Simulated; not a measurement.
# CuO (doublet): PBE, r2SCAN, PBE0, B3LYP, r2SCAN0, wB97M-V, B2PLYP over vertical spin and charge gaps, def2-TZVPP

Aim: run CuO (doublet) with these functionals over vertical spin and charge gaps, and hold them against the top wave-function level at the same points.

The runs use an electronic-structure code, Gaussian basis; def2-TZVPP, all electrons in the functionals, frozen cores in the correlation of double hybrids and RPA.

The runs, in order: PBE, r2SCAN, PBE0, B3LYP, r2SCAN0, wB97M-V, B2PLYP, at charge 0, doublet; charge 0, quartet; charge 1, singlet; charge 1, triplet (not every functional at every point).

4 further runs of the same task are left out: 1 for a known fault of the program, 3 set aside as unsound or not needed.

**1. The system**

The geometry is a PBE0/def2-TZVP stationary point (not a proven minimum).

2 atoms, charge 0, spin multiplicity 2.

Atoms are counted from 1 here; the program's logs count them from 0.

Bond lengths: Cu1–O2 1.758 Å.

No dispersion term is added; wB97M-V holds VV10 nonlocal correlation. B3LYP takes the VWN-RPA correlation.

The geometry shown and the zero of energy belong to the point charge 0, doublet. The yardstick, UCCSD(T), and other wave-function levels (R restricted, U unrestricted, valence and pair active spaces) come from earlier runs.

**2. PBE, charge 0, doublet**

Input file in.yaml:

```yaml
crystal:
  periodic: [false, false, false]
  atoms:
    - {symbol: Cu, position_ang: [0.000000, 0.000000, 0.000000]}
    - {symbol: O, position_ang: [0.000000, 0.000000, 1.758200]}
basis:
  gaussian: {orbitals: def2-TZVPP}
magnetization: {spin_polarized: true, initial_magnetization: 1}
hamiltonian: {xc: {name: PBE}}
output: {orbitals: {seedname: orbitals}}
```

Run with:

```bash
dft run in.yaml --threads 2 --pin off --events-out ev --progress --plain --max-ram 24576MiB --backend cuda --devices 0, --max-vram 18GiB
```

Output (excerpt; [...] marks lines left out):

```text
Functional definition: PBE
  name "PBE"
  cite "Perdew, Burke & Ernzerhof, Phys. Rev. Lett. 77, 3865 (1996) doi:10.1103/PhysRevLett.77.3865"
  parent pbe
[...]
656 factors; their error is unknown
[...]
mean field -46677.72256609 eV, -1715.3746650071 hartree, gradient 3.1e-5 eV, S^2 0.762205; 15 other end points of the search recorded, 0 dependent functions left out
reference -46677.72260042 eV, -1715.3746662688 hartree; 19, 18 occupied and 76, 77 virtual orbitals, 656 factors
Total energy: -46677.72260042 eV, -1715.3746662688 hartree
```

Wall time 13 s (1 × H100 (card shared with other runs) with 2 threads of AMD EPYC 7R13, shared host); peak host memory 0.77 GiB.

From the report: ⟨S²⟩ of the determinant 0.762 (pure doublet: 0.75).

**3. PBE, charge 0, quartet**

in.yaml, as its differences from that of step 2:

```diff
@@ -7,3 +7,3 @@
   gaussian: {orbitals: def2-TZVPP}
-magnetization: {spin_polarized: true, initial_magnetization: 1}
+magnetization: {spin_polarized: true, initial_magnetization: 3}
 hamiltonian: {xc: {name: PBE}}
```

Same command.

Output (excerpt; [...] marks lines left out):

```text
Functional definition: PBE
  name "PBE"
  cite "Perdew, Burke & Ernzerhof, Phys. Rev. Lett. 77, 3865 (1996) doi:10.1103/PhysRevLett.77.3865"
  parent pbe
[...]
656 factors; their error is unknown
[...]
mean field -46676.22384563 eV, -1715.3195880461 hartree, gradient 2.1e-5 eV, S^2 3.758620; 5 other end points of the search recorded, 0 dependent functions left out
reference -46676.22389271 eV, -1715.3195897761 hartree; 20, 17 occupied and 75, 78 virtual orbitals, 656 factors
Total energy: -46676.22389271 eV, -1715.3195897761 hartree
```

It took 10 s on 1 × H100 (card shared with other runs) with 2 threads of AMD EPYC 7R13, shared host; peak host memory 0.77 GiB.

From the report: ⟨S²⟩ of the determinant 3.759 (pure quartet: 3.75).

From charge 0, doublet: +1.499 eV.

**4. PBE, charge 1, singlet**

in.yaml, as its differences from that of step 3:

```diff
@@ -7,3 +7,4 @@
   gaussian: {orbitals: def2-TZVPP}
-magnetization: {spin_polarized: true, initial_magnetization: 3}
+total_charge: 1
+magnetization: {spin_polarized: true, initial_magnetization: 0}
 hamiltonian: {xc: {name: PBE}}
```

Run with:

```bash
dft run in.yaml --threads 1 --pin off --events-out ev --progress --plain --max-ram 4096MiB --backend cpu
```

Output (excerpt; [...] marks lines left out):

```text
Functional definition: PBE
  name "PBE"
  cite "Perdew, Burke & Ernzerhof, Phys. Rev. Lett. 77, 3865 (1996) doi:10.1103/PhysRevLett.77.3865"
  parent pbe
[...]
656 factors; their error is unknown
[...]
mean field -46667.87011212 eV, -1715.0125940018 hartree, gradient 1.2e-5 eV, S^2 1.002927; 18 other end points of the search recorded, 0 dependent functions left out
reference -46667.87016825 eV, -1715.0125960647 hartree; 18, 18 occupied and 77, 77 virtual orbitals, 656 factors
Total energy: -46667.87016825 eV, -1715.0125960647 hartree
```

Run time: 24 s. Hardware: 1 thread of AMD EPYC 7R13, shared host.

From the report: ⟨S²⟩ of the determinant 1.003 (pure singlet: 0.00). The determinant is far from a pure spin state, so its energy mixes those of several spin states (harmless only where they are near-degenerate, as at dissociation).

From charge 0, doublet: +9.852 eV.

**5. PBE, charge 1, triplet**

in.yaml, as its differences from that of step 4:

```diff
@@ -8,3 +8,3 @@
 total_charge: 1
-magnetization: {spin_polarized: true, initial_magnetization: 0}
+magnetization: {spin_polarized: true, initial_magnetization: 2}
 hamiltonian: {xc: {name: PBE}}
```

Run with:

```bash
dft run in.yaml --threads 2 --pin off --events-out ev --progress --plain --max-ram 24576MiB --backend cuda --devices 0, --max-vram 18GiB
```

Output (excerpt; [...] marks lines left out):

```text
Functional definition: PBE
  name "PBE"
  cite "Perdew, Burke & Ernzerhof, Phys. Rev. Lett. 77, 3865 (1996) doi:10.1103/PhysRevLett.77.3865"
  parent pbe
[...]
656 factors; their error is unknown
[...]
mean field -46668.34574776 eV, -1715.0300732891 hartree, gradient 1.1e-5 eV, S^2 2.010122; 5 other end points of the search recorded, 0 dependent functions left out
reference -46668.34580200 eV, -1715.0300752827 hartree; 19, 17 occupied and 76, 78 virtual orbitals, 656 factors
Total energy: -46668.34580200 eV, -1715.0300752827 hartree
```

Run time: 11 s. Hardware: 1 × H100 (card shared with other runs) with 2 threads of AMD EPYC 7R13, shared host; peak host memory 0.76 GiB.

From the report: ⟨S²⟩ of the determinant 2.010 (pure triplet: 2.00).

From charge 0, doublet: +9.377 eV.

**6. r2SCAN, charge 0, doublet**

Input file in.yaml:

```yaml
crystal:
  periodic: [false, false, false]
  atoms:
    - {symbol: Cu, position_ang: [0.000000, 0.000000, 0.000000]}
    - {symbol: O, position_ang: [0.000000, 0.000000, 1.758200]}
basis:
  gaussian: {orbitals: def2-TZVPP}
magnetization: {spin_polarized: true, initial_magnetization: 1}
hamiltonian: {xc: {name: r2SCAN}}
output: {forces: true}
```

The command is unchanged.

Output (excerpt; [...] marks lines left out):

```text
Functional definition: r2SCAN
  name "r2SCAN"
  cite "Furness, Kaplan, Ning, Perdew & Sun, J. Phys. Chem. Lett. 11, 8208 (2020) doi:10.1021/acs.jpclett.0c02405"
  cite "Furness, Kaplan, Ning, Perdew & Sun, J. Phys. Chem. Lett. 11, 9248 (2020) doi:10.1021/acs.jpclett.0c03077"
  parent r2scan
[...]
656 factors; their error is unknown
[...]
mean field -46684.92664429 eV, -1715.6394099978 hartree, gradient 2.5e-5 eV, S^2 0.771058; 10 other end points of the search recorded, 0 dependent functions left out
[...]
reference -46684.92665707 eV, -1715.6394104675 hartree; 19, 18 occupied and 76, 77 virtual orbitals, 656 factors
Total energy: -46684.92665707 eV, -1715.6394104675 hartree
Atom 0 at     0.000000     0.000000     0.000000 Å, force    -0.000000    -0.000000     0.741947 eV/Å
Atom 1 at     0.000000     0.000000     1.758200 Å, force    -0.000000     0.000000    -0.741947 eV/Å
Dipole moment:     0.000000    -0.000000    -0.923508 e Å
```

Wall time 13 s (1 × H100 (card shared with other runs) with 2 threads of AMD EPYC 7R13, shared host); peak host memory 0.8 GiB.

From the report: ⟨S²⟩ of the determinant 0.771 (pure doublet: 0.75).

**7. r2SCAN, charge 0, quartet**

in.yaml, as its differences from that of step 6:

```diff
@@ -7,4 +7,3 @@
   gaussian: {orbitals: def2-TZVPP}
-magnetization: {spin_polarized: true, initial_magnetization: 1}
+magnetization: {spin_polarized: true, initial_magnetization: 3}
 hamiltonian: {xc: {name: r2SCAN}}
-output: {forces: true}
```

Same command.

Output (excerpt; [...] marks lines left out):

```text
Functional definition: r2SCAN
  name "r2SCAN"
  cite "Furness, Kaplan, Ning, Perdew & Sun, J. Phys. Chem. Lett. 11, 8208 (2020) doi:10.1021/acs.jpclett.0c02405"
  cite "Furness, Kaplan, Ning, Perdew & Sun, J. Phys. Chem. Lett. 11, 9248 (2020) doi:10.1021/acs.jpclett.0c03077"
  parent r2scan
[...]
656 factors; their error is unknown
[...]
mean field -46683.58819520 eV, -1715.5902229012 hartree, gradient 2.6e-5 eV, S^2 3.770068; 6 other end points of the search recorded, 0 dependent functions left out
reference -46683.58821673 eV, -1715.5902236922 hartree; 20, 17 occupied and 75, 78 virtual orbitals, 656 factors
Total energy: -46683.58821673 eV, -1715.5902236922 hartree
```

It took 11 s on 1 × H100 (card shared with other runs) with 2 threads of AMD EPYC 7R13, shared host; peak host memory 0.79 GiB.

From the report: ⟨S²⟩ of the determinant 3.770 (pure quartet: 3.75).

From charge 0, doublet: +1.338 eV.

**8. r2SCAN, charge 1, singlet**

in.yaml, as its differences from that of step 7:

```diff
@@ -7,3 +7,5 @@
   gaussian: {orbitals: def2-TZVPP}
-magnetization: {spin_polarized: true, initial_magnetization: 3}
+total_charge: 1
+magnetization: {spin_polarized: true, initial_magnetization: 0}
 hamiltonian: {xc: {name: r2SCAN}}
+output: {forces: true}
```

Run with:

```bash
dft run in.yaml --threads 1 --pin off --events-out ev --progress --plain --max-ram 4096MiB --backend cpu
```

Output (excerpt; [...] marks lines left out):

```text
Functional definition: r2SCAN
  name "r2SCAN"
  cite "Furness, Kaplan, Ning, Perdew & Sun, J. Phys. Chem. Lett. 11, 8208 (2020) doi:10.1021/acs.jpclett.0c02405"
  cite "Furness, Kaplan, Ning, Perdew & Sun, J. Phys. Chem. Lett. 11, 9248 (2020) doi:10.1021/acs.jpclett.0c03077"
  parent r2scan
[...]
656 factors; their error is unknown
[...]
mean field -46675.21976027 eV, -1715.2826885897 hartree, gradient 7.1e-6 eV, S^2 1.006813; 17 other end points of the search recorded, 0 dependent functions left out
[...]
reference -46675.21978453 eV, -1715.2826894812 hartree; 18, 18 occupied and 77, 77 virtual orbitals, 656 factors
Total energy: -46675.21978453 eV, -1715.2826894812 hartree
Atom 0 at     0.000000     0.000000     0.000000 Å, force    -0.000000    -0.000000     0.181644 eV/Å
Atom 1 at     0.000000     0.000000     1.758200 Å, force     0.000000     0.000000    -0.181644 eV/Å
Dipole moment:     0.000000    -0.000000    -0.582288 e Å
```

Run time: 45 s. Hardware: 1 thread of AMD EPYC 7R13, shared host; peak memory 0.25 GiB.

From the report: ⟨S²⟩ of the determinant 1.007 (pure singlet: 0.00). The determinant is far from a pure spin state, so its energy mixes those of several spin states (harmless only where they are near-degenerate, as at dissociation).

From charge 0, doublet: +9.707 eV.

**9. r2SCAN, charge 1, triplet**

in.yaml, as its differences from that of step 8:

```diff
@@ -8,3 +8,3 @@
 total_charge: 1
-magnetization: {spin_polarized: true, initial_magnetization: 0}
+magnetization: {spin_polarized: true, initial_magnetization: 2}
 hamiltonian: {xc: {name: r2SCAN}}
```

Run with:

```bash
dft run in.yaml --threads 2 --pin off --events-out ev --progress --plain --max-ram 24576MiB --backend cuda --devices 0, --max-vram 18GiB
```

Output (excerpt; [...] marks lines left out):

```text
Functional definition: r2SCAN
  name "r2SCAN"
  cite "Furness, Kaplan, Ning, Perdew & Sun, J. Phys. Chem. Lett. 11, 8208 (2020) doi:10.1021/acs.jpclett.0c02405"
  cite "Furness, Kaplan, Ning, Perdew & Sun, J. Phys. Chem. Lett. 11, 9248 (2020) doi:10.1021/acs.jpclett.0c03077"
  parent r2scan
[...]
656 factors; their error is unknown
[...]
mean field -46675.72126368 eV, -1715.3011184999 hartree, gradient 2.5e-5 eV, S^2 2.017996; 5 other end points of the search recorded, 0 dependent functions left out
[...]
reference -46675.72128708 eV, -1715.3011193599 hartree; 19, 17 occupied and 76, 78 virtual orbitals, 656 factors
Total energy: -46675.72128708 eV, -1715.3011193599 hartree
Atom 0 at     0.000000     0.000000     0.000000 Å, force    -0.000000    -0.000000    -0.013025 eV/Å
Atom 1 at     0.000000     0.000000     1.758200 Å, force     0.000000     0.000000     0.013025 eV/Å
Dipole moment:     0.000000    -0.000000    -0.548439 e Å
```

Wall time 11 s (1 × H100 (card shared with other runs) with 2 threads of AMD EPYC 7R13, shared host); peak host memory 0.79 GiB.

From the report: ⟨S²⟩ of the determinant 2.018 (pure triplet: 2.00).

From charge 0, doublet: +9.205 eV.

**10. PBE0, charge 0, doublet**

Input file in.yaml:

```yaml
crystal:
  periodic: [false, false, false]
  atoms:
    - {symbol: Cu, position_ang: [0.000000, 0.000000, 0.000000]}
    - {symbol: O, position_ang: [0.000000, 0.000000, 1.758200]}
basis:
  gaussian: {orbitals: def2-TZVPP}
magnetization: {spin_polarized: true, initial_magnetization: 1}
hamiltonian: {xc: {name: PBE0}}
output: {forces: true, orbitals: {seedname: orbitals}}
```

Launched as before.

Output (excerpt; [...] marks lines left out):

```text
Functional definition: PBE0
  name "PBE0"
  cite "Adamo & Barone, J. Chem. Phys. 110, 6158 (1999) doi:10.1063/1.478522"
  cite "Perdew, Burke & Ernzerhof, Phys. Rev. Lett. 77, 3865 (1996) doi:10.1103/PhysRevLett.77.3865"
  parent pbe
[...]
754 factors; their error is unknown
[...]
mean field -46677.29791544 eV, -1715.3590593835 hartree, gradient 1.8e-5 eV, S^2 0.767602; 8 other end points of the search recorded, 0 dependent functions left out
[...]
reference -46677.29794041 eV, -1715.3590603011 hartree; 19, 18 occupied and 76, 77 virtual orbitals, 754 factors
Total energy: -46677.29794041 eV, -1715.3590603011 hartree
Atom 0 at     0.000000     0.000000     0.000000 Å, force     0.000000    -0.000000     0.033878 eV/Å
Atom 1 at     0.000000     0.000000     1.758200 Å, force    -0.000000     0.000000    -0.033878 eV/Å
Dipole moment:     0.000000    -0.000000    -0.983787 e Å
```

Wall time 12 s (1 × H100 (card shared with other runs) with 2 threads of AMD EPYC 7R13, shared host); peak host memory 0.79 GiB.

From the report: ⟨S²⟩ of the determinant 0.768 (pure doublet: 0.75).

Orbitals, density, ELF and potential are computed afterwards from the orbital file.

Frontier orbitals at PBE0/def2-TZVPP (alpha spin), with the share of their density that lies nearest to each atom:

```tsv
orbital	energy (eV)	lies on
HOMO-1	-7.44	Cu1 65 %; O2 35 %
HOMO	-7.28	O2 64 %; Cu1 36 %
LUMO	-2.81	Cu1 88 %; O2 12 %
```

ELF in a plane through or near 2 of the atoms.

Ten even steps from ' ' (0.00) to '@' (0.86):
```
                                                        
                                                        
                    ....                                
                ............                            
                ......::......                          
              ........::::........::::::..              
                ..::::::..::::--==++++++==::..          
                ::--==--::::--**##%%%%%%**==--..        
              ..==######==::--%%####%%@@%%**++::        
              ..****--++**::==@@==..==@@@@##++::        
              ..****--==**::==@@==..==@@@@##++::        
              ..==##%%%%==::--%%####%%@@%%**++::        
                ::======::::--**##%%%%%%**==--..        
                ..::::::..::::--==++++++==::..          
              ........::::........::::::..              
                ....::::......                          
                ............                            
                    ....                                
                                                        
                                                        
```
The map spans 7.0 Å across and 5.2 Å up, centred on the molecule. Atoms in the plane (x, y in Å): Cu1 (-0.9, 0.0), O2 (0.9, 0.0).

On the surface of density 0.002 e/bohr³ the electrostatic potential runs from -2.08 V near O2 to 4.09 V near Cu1.

The spin density lies nearest to O2 83 %; Cu1 17 % (both signs).

**11. PBE0, charge 0, quartet**

Input file in.yaml:

```yaml
crystal:
  periodic: [false, false, false]
  atoms:
    - {symbol: Cu, position_ang: [0.000000, 0.000000, 0.000000]}
    - {symbol: O, position_ang: [0.000000, 0.000000, 1.758200]}
basis:
  gaussian: {orbitals: def2-TZVPP}
magnetization: {spin_polarized: true, initial_magnetization: 3}
hamiltonian: {xc: {name: PBE0}}
output: {orbitals: {seedname: orbitals}}
```

Launched as before.

Output (excerpt; [...] marks lines left out):

```text
Functional definition: PBE0
  name "PBE0"
  cite "Adamo & Barone, J. Chem. Phys. 110, 6158 (1999) doi:10.1063/1.478522"
  cite "Perdew, Burke & Ernzerhof, Phys. Rev. Lett. 77, 3865 (1996) doi:10.1103/PhysRevLett.77.3865"
  parent pbe
[...]
754 factors; their error is unknown
[...]
mean field -46675.59190517 eV, -1715.2963646623 hartree, gradient 9.0e-7 eV, S^2 3.769375; 5 other end points of the search recorded, 0 dependent functions left out
reference -46675.59194022 eV, -1715.2963659507 hartree; 20, 17 occupied and 75, 78 virtual orbitals, 754 factors
Total energy: -46675.59194022 eV, -1715.2963659507 hartree
```

It took 11 s on 1 × H100 (card shared with other runs) with 2 threads of AMD EPYC 7R13, shared host; peak host memory 0.79 GiB.

From the report: ⟨S²⟩ of the determinant 3.769 (pure quartet: 3.75).

From charge 0, doublet: +1.706 eV.

**12. PBE0, charge 1, singlet**

Input file in.yaml:

```yaml
crystal:
  periodic: [false, false, false]
  atoms:
    - {symbol: Cu, position_ang: [0.000000, 0.000000, 0.000000]}
    - {symbol: O, position_ang: [0.000000, 0.000000, 1.758200]}
basis:
  gaussian: {orbitals: def2-TZVPP}
total_charge: 1
magnetization: {spin_polarized: true, initial_magnetization: 0}
hamiltonian: {xc: {name: PBE0}}
output: {forces: true, orbitals: {seedname: orbitals}}
```

Run with:

```bash
dft run in.yaml --threads 1 --pin off --events-out ev --progress --plain --max-ram 4096MiB --backend cpu
```

Output (excerpt; [...] marks lines left out):

```text
Functional definition: PBE0
  name "PBE0"
  cite "Adamo & Barone, J. Chem. Phys. 110, 6158 (1999) doi:10.1063/1.478522"
  cite "Perdew, Burke & Ernzerhof, Phys. Rev. Lett. 77, 3865 (1996) doi:10.1103/PhysRevLett.77.3865"
  parent pbe
[...]
754 factors; their error is unknown
[...]
mean field -46667.53466573 eV, -1715.0002665744 hartree, gradient 2.7e-5 eV, S^2 1.007179; 14 other end points of the search recorded, 0 dependent functions left out
[...]
reference -46667.53470338 eV, -1715.0002679582 hartree; 18, 18 occupied and 77, 77 virtual orbitals, 754 factors
Total energy: -46667.53470338 eV, -1715.0002679582 hartree
Atom 0 at     0.000000     0.000000     0.000000 Å, force    -0.000000     0.000000    -0.313879 eV/Å
Atom 1 at     0.000000     0.000000     1.758200 Å, force     0.000000     0.000000     0.313879 eV/Å
Dipole moment:     0.000000    -0.000000    -0.529791 e Å
```

It took 27 s on 1 thread of AMD EPYC 7R13, shared host; peak memory 0.3 GiB.

From the report: ⟨S²⟩ of the determinant 1.007 (pure singlet: 0.00). The determinant is far from a pure spin state, so its energy mixes those of several spin states (harmless only where they are near-degenerate, as at dissociation).

From charge 0, doublet: +9.763 eV.

**13. PBE0, charge 1, triplet**

in.yaml, as its differences from that of step 12:

```diff
@@ -8,3 +8,3 @@
 total_charge: 1
-magnetization: {spin_polarized: true, initial_magnetization: 0}
+magnetization: {spin_polarized: true, initial_magnetization: 2}
 hamiltonian: {xc: {name: PBE0}}
```

Run with:

```bash
dft run in.yaml --threads 2 --pin off --events-out ev --progress --plain --max-ram 24576MiB --backend cuda --devices 0, --max-vram 18GiB
```

Output (excerpt; [...] marks lines left out):

```text
Functional definition: PBE0
  name "PBE0"
  cite "Adamo & Barone, J. Chem. Phys. 110, 6158 (1999) doi:10.1063/1.478522"
  cite "Perdew, Burke & Ernzerhof, Phys. Rev. Lett. 77, 3865 (1996) doi:10.1103/PhysRevLett.77.3865"
  parent pbe
[...]
754 factors; their error is unknown
[...]
mean field -46668.12862594 eV, -1715.0220942095 hartree, gradient 2.1e-5 eV, S^2 2.014338; 2 other end points of the search recorded, 0 dependent functions left out
[...]
reference -46668.12866230 eV, -1715.0220955460 hartree; 19, 17 occupied and 76, 78 virtual orbitals, 754 factors
Total energy: -46668.12866230 eV, -1715.0220955460 hartree
Atom 0 at     0.000000     0.000000     0.000000 Å, force    -0.000000     0.000000    -0.662193 eV/Å
Atom 1 at     0.000000     0.000000     1.758200 Å, force     0.000000     0.000000     0.662193 eV/Å
Dipole moment:     0.000000    -0.000000    -0.481818 e Å
```

Wall time 7 s (1 × H100 (card shared with other runs) with 2 threads of AMD EPYC 7R13, shared host); peak host memory 0.79 GiB.

From the report: ⟨S²⟩ of the determinant 2.014 (pure triplet: 2.00).

From charge 0, doublet: +9.169 eV.

**14. B3LYP, charge 0, doublet**

Input file in.yaml:

```yaml
crystal:
  periodic: [false, false, false]
  atoms:
    - {symbol: Cu, position_ang: [0.000000, 0.000000, 0.000000]}
    - {symbol: O, position_ang: [0.000000, 0.000000, 1.758200]}
basis:
  gaussian: {orbitals: def2-TZVPP}
magnetization: {spin_polarized: true, initial_magnetization: 1}
hamiltonian: {xc: {name: B3LYP}}
```

Launched as before.

Output (excerpt; [...] marks lines left out):

```text
Functional definition: B3LYP
  name "B3LYP"
  cite "Stephens, Devlin, Chabalowski & Frisch, J. Phys. Chem. 98, 11623 (1994) doi:10.1021/j100096a001"
  cite "Becke, Phys. Rev. A 38, 3098 (1988) doi:10.1103/PhysRevA.38.3098"
  cite "Lee, Yang & Parr, Phys. Rev. B 37, 785 (1988) doi:10.1103/PhysRevB.37.785"
  cite "Vosko, Wilk & Nusair, Can. J. Phys. 58, 1200 (1980) doi:10.1139/p80-159"
[...]
724 factors; their error is unknown
[...]
mean field -46687.60538389 eV, -1715.7378518623 hartree, gradient 1.6e-5 eV, S^2 0.767179; 7 other end points of the search recorded, 0 dependent functions left out
reference -46687.60556703 eV, -1715.7378585927 hartree; 19, 18 occupied and 76, 77 virtual orbitals, 724 factors
Total energy: -46687.60556703 eV, -1715.7378585927 hartree
```

Wall time 10 s (1 × H100 (card shared with other runs) with 2 threads of AMD EPYC 7R13, shared host); peak host memory 0.79 GiB.

From the report: ⟨S²⟩ of the determinant 0.767 (pure doublet: 0.75).

(Part 1 of 3 ends here.)
